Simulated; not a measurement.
# LuTi6: a trial structure relaxed

Where does this trial cell of LuTi6 go when cell and atoms are let free?

Program: an electronic-structure code. Level of theory: DFT PBE, scalar-relativistic, plane waves, PAW. These are calculated values, not measurements.

## 1. The structure to begin with

It takes space group Pm-3m (No. 221, cubic). The conventional cell has a = 4.638 Å, b = 4.638 Å, c = 4.638 Å, α = 90.00°, β = 90.00°, γ = 90.00°. Lu (site symmetry m-3m) has 24 Ti at 3.41 Å as nearest neighbours. Ti (site symmetry 4mm) is surrounded by 5 Ti at 1.85 to 1.97 Å.

As a file:

```xyz
7
Lattice="4.6382 0.0000 0.0000 0.0000 4.6382 0.0000 0.0000 0.0000 4.6382" Properties=species:S:1:pos:R:3 pbc="T T T"
Lu    2.3191    2.3191    2.3191
Ti    0.0000    0.0000    3.2435
Ti    0.0000    0.0000    1.3947
Ti    0.0000    3.2435    0.0000
Ti    0.0000    1.3947    0.0000
Ti    1.3947    0.0000    0.0000
Ti    3.2435    0.0000    0.0000
```

Recipe of the guess: species swapped into a database cell of CeB6 (Pm-3m, No. 221), with Lu on the Ce sites and Ti on the B sites. The dimensions are guesses.

## 2. The guess as it stands, on a coarse mesh

input.yaml

```yaml
crystal:
  lattice:
    - [4.63821442, 0.0, 0.0]
    - [0.0, 4.63821442, 0.0]
    - [0.0, 0.0, 4.63821442]
  atoms:
    - { symbol: Lu, position: [0.5, 0.5, 0.5] }
    - { symbol: Ti, position: [0.0, 0.0, 0.69929504] }
    - { symbol: Ti, position: [0.0, 0.0, 0.30070496] }
    - { symbol: Ti, position: [0.0, 0.69929504, 0.0] }
    - { symbol: Ti, position: [0.0, 0.30070496, 0.0] }
    - { symbol: Ti, position: [0.30070496, 0.0, 0.0] }
    - { symbol: Ti, position: [0.69929504, 0.0, 0.0] }
basis:
  ecutwfc: 420
kpoints:
  mp_grid: { grid: [4, 4, 4] }
hamiltonian:
  xc: pbe
scf:
  occupations: { method: gaussian, width: 0.1 }
  lower_state_search: "off"
output:
  forces: true
  stress: true
  eigenvalues: true
```

On the command line:

```bash
dft run input.yaml --threads 1 --pin off --max-ram 2048MiB --backend cpu --events-out ev --progress --plain --runs-dir out
```

Standard output, shortened:

```text
Warning: RAYON_NUM_THREADS=1 ignored (pool sized by the plan → 1); use --threads N
[...]
Pseudopotentials: kind: paw
Pseudopotential: Lu, paw, valence charge 25, recommended cutoff 420 eV (normal), Lu.paw
Pseudopotential: Ti, paw, valence charge 12, recommended cutoff 420 eV (normal), Ti.paw
Functional definition: PBE
[...]
Crystal: 7 atoms, lattice volume = 99.782 Å³
Basis set: ecut = 420 eV, 1935 PW (Γ), exchange–correlation on 64×64×64 points (8 copies of the dense FFT grid, shifted against one another)
Bands: 59, of which v1, the nominal top of the filled ones, is band 49 counted from 1 (48 counted from 0)
Symmetry: 48 space group operations
Space group: Pm-3m (ITA 221), of the structure as read, at distance tolerance 4.6e-5 Å
[...]
E sigma→0 (E₀):  -29698.420746 eV
Entropy (-TS):   -0.050710 eV (-7.244 meV/atom)
Fermi energy:    17.831263 eV
[...]
--- Forces (eV/Å), atoms counted from 1 ---
  atom   1  Lu     0.00000000    -0.00000000     0.00000000
  atom   2  Ti     0.00000000     0.00000000   -10.60965178
  atom   3  Ti     0.00000000     0.00000000    10.60965178
  atom   4  Ti     0.00000000   -10.60965178     0.00000000
  atom   5  Ti    -0.00000000    10.60965178     0.00000000
  atom   6  Ti    10.60965178     0.00000000     0.00000000
  atom   7  Ti   -10.60965178    -0.00000000     0.00000000
[...]
--- Stress (GPa, compression-positive) ---
      103.496791       0.000000       0.000000
        0.000000     103.496791       0.000000
        0.000000      -0.000000     103.496791
  P = ⅓ Tr σ = 103.4968 GPa (1034.968 kbar)
--- Band table (eV; the first three rows and the last of 10) ---
[...]
```

It took 6 s on 1 thread of Arm Neoverse V2, shared host; peak memory 0.38 GiB.

Read-out: pressure 103.5 GPa, largest force 10.61 eV/Å, gap on this mesh none (metal). A cheap, loose relaxation comes first.

(Continued in part 2 of 3.)
